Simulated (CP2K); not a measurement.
# A workflow on C10H8O (2-naphthol)

We compute a geometry optimisation (PDG), then a short trajectory (PDG) of C10H8O (2-naphthol). 

Program for the calculation: CP2K 2026.2.

2 further runs of the same task are left out: 2 set aside as unsound or not needed.

**The experiment to reproduce.**

From CRC Handbook of Chemistry and Physics, for the gas at 298.15 K: heat of formation -7.1 kcal/mol.

How close the calculation comes is told below.

### 1 The system as given

The species is C10H8O (19 atoms), meant as a singlet with charge 0. As SMILES, `Oc1ccc2ccccc2c1`. The shape is that of a GFN2-xTB optimisation. This is one conformer, not always the lowest. The run starts from this shape.

Some bond lengths: O1–C2 1.362 Å, C2–C3 1.409 Å, C3–C4 1.365 Å, C4–C5 1.409 Å, C5–C6 1.410 Å, C6–C7 1.366 Å, C7–C8 1.404 Å, C8–C9 1.366 Å, C5–C10 1.420 Å, C9–C10 1.411 Å, C2–C11 1.373 Å, C10–C11 1.406 Å, O1–H12 0.965 Å, C3–H13 1.083 Å, C4–H14 1.081 Å, C6–H15 1.081 Å. Some angles: O1–C2–C3 121.0°, O1–C2–C11 119.0°, C3–C2–C11 120.0°, C2–C3–C4 120.4°, C3–C4–C5 120.9°, C4–C5–C6 122.2°, C4–C5–C10 118.7°, C6–C5–C10 119.1°, C5–C6–C7 120.7°, C6–C7–C8 120.2°.

### 2 A structure relaxation at PDG (run 1)

File gas.inp:

```
&GLOBAL
  PROJECT gas
  RUN_TYPE GEO_OPT
  PRINT_LEVEL LOW
&END GLOBAL
&FORCE_EVAL
  METHOD Quickstep
  &DFT
    &QS
      METHOD PDG
      EPS_DEFAULT 1.0E-10
      &SE
        &COULOMB
          CUTOFF [angstrom] 50
          RC_RANGE [angstrom] 0
        &END COULOMB
        &EXCHANGE
          CUTOFF [angstrom] 50
          RC_RANGE [angstrom] 0
        &END EXCHANGE
      &END SE
    &END QS
    &POISSON
      PERIODIC NONE
      POISSON_SOLVER ANALYTIC
    &END POISSON
    &SCF
      SCF_GUESS ATOMIC
      EPS_SCF 1.0E-07
      MAX_SCF 150
      &DIAGONALIZATION
        ALGORITHM STANDARD
      &END DIAGONALIZATION
      &MIXING
        METHOD DIRECT_P_MIXING
        ALPHA 0.4
      &END MIXING
    &END SCF
    &PRINT
      &MOMENTS
        PERIODIC F
        REFERENCE COM
        MAX_MOMENT 1
      &END MOMENTS
      &MULLIKEN OFF
      &END MULLIKEN
      &HIRSHFELD OFF
      &END HIRSHFELD
    &END PRINT
  &END DFT
  &SUBSYS
    &CELL
      ABC 15.8 9.2 13.2
      PERIODIC NONE
    &END CELL
    &COORD
      O      3.480470     0.422270     0.854340
      C      2.229150     0.288940     0.333300
      C      2.006740     0.380340    -1.054890
      C      0.746690     0.245010    -1.563090
      C     -0.355460     0.012170    -0.715930
      C     -1.667760    -0.130710    -1.211620
      C     -2.714370    -0.355170    -0.362370
      C     -2.494310    -0.447400     1.021410
      C     -1.234530    -0.313380     1.532790
      C     -0.131540    -0.080450     0.683470
      C      1.175170     0.062120     1.183770
      H      4.114920     0.577760     0.144690
      H      2.848710     0.559480    -1.711860
      H      0.580310     0.315880    -2.628490
      H     -1.829450    -0.059120    -2.277940
      H     -3.717510    -0.463800    -0.747970
      H     -3.333300    -0.624730     1.678600
      H     -1.062330    -0.383150     2.597040
      H      1.358400    -0.006050     2.244760
    &END COORD
    &TOPOLOGY
      &CENTER_COORDINATES
      &END CENTER_COORDINATES
    &END TOPOLOGY
  &END SUBSYS
&END FORCE_EVAL
&MOTION
  &GEO_OPT
    OPTIMIZER LBFGS
    MAX_ITER 100
    MAX_FORCE 4.5E-04
    RMS_FORCE 3.0E-04
  &END GEO_OPT
  &PRINT
    &TRAJECTORY
      &EACH
        GEO_OPT 1
      &END EACH
    &END TRAJECTORY
    &FORCES ON
      &EACH
        GEO_OPT 1
      &END EACH
    &END FORCES
    &RESTART OFF
    &END RESTART
    &RESTART_HISTORY OFF
    &END RESTART_HISTORY
  &END PRINT
&END MOTION
```

Started as:

```bash
$ OMP_NUM_THREADS=1 cp2k.psmp -i gas.inp -o gas.out
```

The program printed:

```text
CP2K| version string:                                       CP2K version 2026.2
[...]
 GLOBAL| Method name                                                        CP2K
[...]
 GLOBAL| Run type                                                        GEO_OPT
[...]
                             - Atoms:                                         19
[...]
                             - Spherical basis functions:                     52
[...]
 Number of electrons:                                                         54
[...]
     1 P_Mix/Diag. 0.40E+00    0.0     0.72976262       -43.0636078645 -4.31E+01
[...]
  *** SCF run converged in    23 steps ***
[...]
 ENERGY| Total FORCE_EVAL ( QS ) energy [hartree]            -59.764832482765684
[...]
 OPT| Step number                                                              1
[...]
 OPT| Total energy [hartree]                                      -59.7673145319
[...]
 OPT| Step number                                                             13
[...]
 OPT| Total energy [hartree]                                      -59.7702233115
[...]
 OPT| Step number                                                             14
[...]
 OPT| Total energy [hartree]                                      -59.7702245420
[...]
 ***                    GEOMETRY OPTIMIZATION COMPLETED                      ***
[...]
    14 DIIS/Diag.  0.32E-07    0.0     0.00000004       -59.7702245420 -5.68E-14
  *** SCF run converged in    14 steps ***
  Core-core repulsion energy [eV]:                           6464.23666262188999
  Core Hamiltonian energy [eV]:                             -2493.10921771941639
  Two-electron integral energy [eV]:                       -11195.11593621727297
  Electronic energy [eV]:                                   -8090.66718582805333
  Total energy [eV]:                                        -1626.43052320616334
  Atomic reference energy [eV]:                              1626.19819938372711
  Heat of formation [kcal/mol]:                                -5.35751504425374
[...]
 SE_DIPOLE| Moment [Debye]         -0.17320915      -0.15346458       1.41530973
 SE_DIPOLE| Derivative [a.u.]       0.00000000       0.00000000       0.00000000
 ENERGY| Total FORCE_EVAL ( QS ) energy [hartree]            -59.770224542045554
[...]
```

Run time: 2 s. Hardware: 1 thread of Intel Xeon Platinum 8259CL at 2.50GHz (Skylake/Cascade Lake), shared host; peak memory 0.19 GiB.

Steps, from the record of the run:

| step | energy from the first frame kept (eV) | largest force (eV/Å) |
| --- | --- | --- |
| 1 | 0.0000 | 0.9446 |
| 2 | -0.0370 | 0.7103 |
| 3 | -0.0663 | 0.6062 |
| 4 | -0.0683 | 0.5453 |
| 5 | -0.0738 | 0.1212 |
| 6 | -0.0746 | 0.1105 |
| 7 | -0.0772 | 0.1110 |
| 8 | -0.0778 | 0.2273 |
| 9 | -0.0785 | 0.0484 |
| 10 | -0.0787 | 0.0359 |
| 11 | -0.0789 | 0.0402 |
| 12 | -0.0790 | 0.0760 |
| 13 | -0.0792 | 0.0269 |
| 14 | -0.0792 | 0.0215 |
| 15 | -0.0792 | 0.0215 |

After the run. Some bond lengths: O1–C2 1.362 Å, C2–C3 1.426 Å, C3–C4 1.371 Å, C4–C5 1.421 Å, C5–C6 1.421 Å, C6–C7 1.371 Å, C7–C8 1.418 Å, C8–C9 1.371 Å, C5–C10 1.406 Å, C9–C10 1.423 Å, C2–C11 1.383 Å, C10–C11 1.418 Å, O1–H12 0.951 Å, C3–H13 1.106 Å, C4–H14 1.106 Å, C6–H15 1.105 Å. Some angles: O1–C2–C3 122.6°, O1–C2–C11 115.9°, C3–C2–C11 121.5°, C2–C3–C4 119.4°, C3–C4–C5 120.4°, C4–C5–C6 120.5°, C4–C5–C10 119.8°, C6–C5–C10 119.7°, C5–C6–C7 119.9°, C6–C7–C8 120.4°.

### 3 A short trajectory at PDG (LANGEVIN dynamics) (run 2)

File job.inp:

```
&GLOBAL
 PROJECT_NAME job
 RUN_TYPE MD
 PRINT_LEVEL LOW
 SEED 6941
&END GLOBAL

&MOTION
 &MD
  ENSEMBLE LANGEVIN
  STEPS 30
  TIMESTEP 0.25
  TEMPERATURE 300
  &LANGEVIN
   GAMMA 0.01
  &END LANGEVIN
 &END MD
 &PRINT
  &TRAJECTORY
   &EACH
    MD 1
   &END EACH
  &END TRAJECTORY
  &FORCES ON
   &EACH
    MD 1
   &END EACH
  &END FORCES
  &RESTART OFF
  &END RESTART
  &RESTART_HISTORY OFF
  &END RESTART_HISTORY
 &END PRINT
&END MOTION

&FORCE_EVAL
 METHOD QS
 &DFT
  CHARGE 0
  MULTIPLICITY 1
  &QS
   METHOD PDG
   EPS_DEFAULT 1.0E-10
   &SE
    &COULOMB
     CUTOFF [angstrom] 50
     RC_RANGE [angstrom] 0
    &END COULOMB
    &EXCHANGE
     CUTOFF [angstrom] 50
     RC_RANGE [angstrom] 0
    &END EXCHANGE
   &END SE
  &END QS
  &POISSON
   PERIODIC NONE
   POISSON_SOLVER ANALYTIC
  &END POISSON
  &SCF
   SCF_GUESS ATOMIC
   EPS_SCF 1.0E-07
   MAX_SCF 150
   &DIAGONALIZATION
    ALGORITHM STANDARD
   &END DIAGONALIZATION
   &MIXING
    METHOD DIRECT_P_MIXING
    ALPHA 0.4
   &END MIXING
  &END SCF
  &PRINT
   &MOMENTS
    PERIODIC F
    REFERENCE COM
    MAX_MOMENT 1
   &END MOMENTS
   &MULLIKEN OFF
   &END MULLIKEN
   &HIRSHFELD OFF
   &END HIRSHFELD
  &END PRINT
 &END DFT
 &SUBSYS
  &CELL
   ABC [angstrom] 15.8 9.2 13.3
   PERIODIC NONE
  &END CELL
  &COORD
   O     11.166548     5.040450     7.503575
   C      9.933184     4.913818     6.938687
   C      9.719437     5.008170     5.531483
   C      8.450055     4.870643     5.033020
   C      7.356067     4.636470     5.908434
   C      6.038963     4.494315     5.394349
   C      4.991552     4.269060     6.250055
   C      5.212746     4.176298     7.647397
   C      6.475883     4.310320     8.163687
   C      7.577053     4.544852     7.293573
   C      8.888197     4.686032     7.815025
   H     11.784138     5.193230     6.796553
   H     10.565108     5.190415     4.843102
   H      8.266063     4.940865     3.944860
   H      5.874353     4.567766     4.303765
   H      3.965079     4.157644     5.859614
   H      4.351287     3.994374     8.313739
   H      6.652374     4.238559     9.252131
   H      9.056517     4.612945     8.905737
  &END COORD
  &TOPOLOGY
   &CENTER_COORDINATES
   &END CENTER_COORDINATES
  &END TOPOLOGY
 &END SUBSYS
&END FORCE_EVAL
```

Started as:

```bash
$ OMP_NUM_THREADS=1 cp2k.psmp -i job.inp > job.out 2>&1
```

The program printed:

```text
CP2K| version string:                                       CP2K version 2026.2
[...]
 GLOBAL| Method name                                                        CP2K
[...]
 GLOBAL| Run type                                                             MD
[...]
                             - Atoms:                                         19
[...]
                             - Spherical basis functions:                     52
[...]
 Number of electrons:                                                         54
[...]
     1 P_Mix/Diag. 0.40E+00    0.0     0.73650451       -43.1773292876 -4.32E+01
[...]
  *** SCF run converged in    23 steps ***
[...]
 ENERGY| Total FORCE_EVAL ( QS ) energy [hartree]            -59.770224541667346
[...]
 MD| Step number                                                               1
[...]
    14 DIIS/Diag.  0.44E-07    0.0     0.00000003       -59.7546252692 -1.71E-13
  *** SCF run converged in    14 steps ***
  Core-core repulsion energy [eV]:                           6459.52144331276668
  Core Hamiltonian energy [eV]:                             -2491.83399748200736
  Two-electron integral energy [eV]:                       -11187.38698247283901
  Electronic energy [eV]:                                   -8085.52748871842596
  Total energy [eV]:                                        -1626.00604540565951
  Atomic reference energy [eV]:                              1626.19819938372711
  Heat of formation [kcal/mol]:                                 4.43117635339964
[...]
 SE_DIPOLE| Moment [Debye]         -0.15808549      -0.07060140       1.38969225
 SE_DIPOLE| Derivative [a.u.]       0.00006816      -0.00011558      -0.00026016
 ENERGY| Total FORCE_EVAL ( QS ) energy [hartree]            -59.754625269228484
[...]
 MD| Temperature [K]                             141.738307           212.881277
[...]
```

It took 3 s on 1 thread of Intel Xeon Platinum 8259CL at 2.50GHz (Skylake/Cascade Lake), shared host; peak memory 0.19 GiB.

Step by step:

```csv
step,potential energy change (eV),largest force (eV/Å),temperature (K)
0,0.0000,0.0215,300
2,0.0109,0.5582,302
4,0.0407,1.0455,284
6,0.0805,1.4546,257
8,0.1201,1.7583,242
10,0.1537,1.9530,229
12,0.1795,2.0187,212
14,0.1969,1.9273,219
16,0.2133,1.7177,215
18,0.2346,1.7789,214
20,0.2636,1.8384,197
22,0.2986,1.8141,183
24,0.3374,1.7822,169
26,0.3772,1.8613,153
28,0.4072,1.7999,134
30,0.4245,1.7111,142
```

### 4 Outcome

| quantity | value |
| --- | --- |
| run 1, PDG: total energy at the end | -59.77022 Eh |
| run 1, PDG: dipole moment (of the density that the program reports) | 1.43 D |
| run 1, PDG: heat of formation | -5.4 kcal/mol |
| run 2, PDG: potential energy of the last frame | -59.75463 Eh |

The optimisation (run 1, PDG) took 14 steps and changed the energy by -0.147 eV. At PDG: The measured heat of formation at 298 K is -7.1 kcal/mol (CRC Handbook of Chemistry and Physics); the method is off by +1.8 kcal/mol. The run spans only 8 fs, so it is not equilibrated: the temperature averages 178 K over its second half, against 300 K at the start, as kinetic energy flows into the vibrations of a start near a minimum.
